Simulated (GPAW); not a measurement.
The system is MoRu.

```
Ru Mo
1.0
     2.77741    0.00000    0.00000
    -1.38871    2.40531    0.00000
     0.00000    0.00000    4.46371
Ru Mo
1 1
Direct
  0.33333 0.66667 0.50000
  0.66667 0.33333 0.00000
```

The cell comes from a database or a generator and needn't be the stable form of this composition.

Base run:

| Item | Value |
| --- | --- |
| Program | GPAW 26.7.0 |
| Functional | PBEsol |
| Potentials or basis | PAW data sets generated in the run's folder for this functional |
| Cutoff | 600 eV |
| Basis | pw |
| k mesh | 9 × 9 × 5 |
| Occupations | fermi-dirac, width 0.05 eV |
| Spin | no spin polarisation |

Its results: pressure -12.1 GPa.

After a change of settings the same cell gave: pressure -17.7 GPa. Which change was it?
A. k mesh from 9 × 9 × 5 to 11 × 11 × 6; spin from no spin polarisation to spin-orbit coupling, no magnetisation
B. functional from PBEsol to LDA; potentials or basis from PAW data sets generated in the run's folder for this functional to the program's PAW data sets (release 1.2.1) made for this functional
C. k mesh from 9 × 9 × 5 to 11 × 11 × 6

B.

Not every run made on this cell is shown here.

Wall-clock times with 2 atoms in the input: PBEsol single point, 18 s; LDA band structure, 37 s; PBEsol band structure (2 runs), 42 to 75 s each. They ran on one thread of various AMD EPYC and Arm Neoverse processors. The times give a sense of scale, and aren't a controlled comparison. The hosts were shared, so the times are rough.
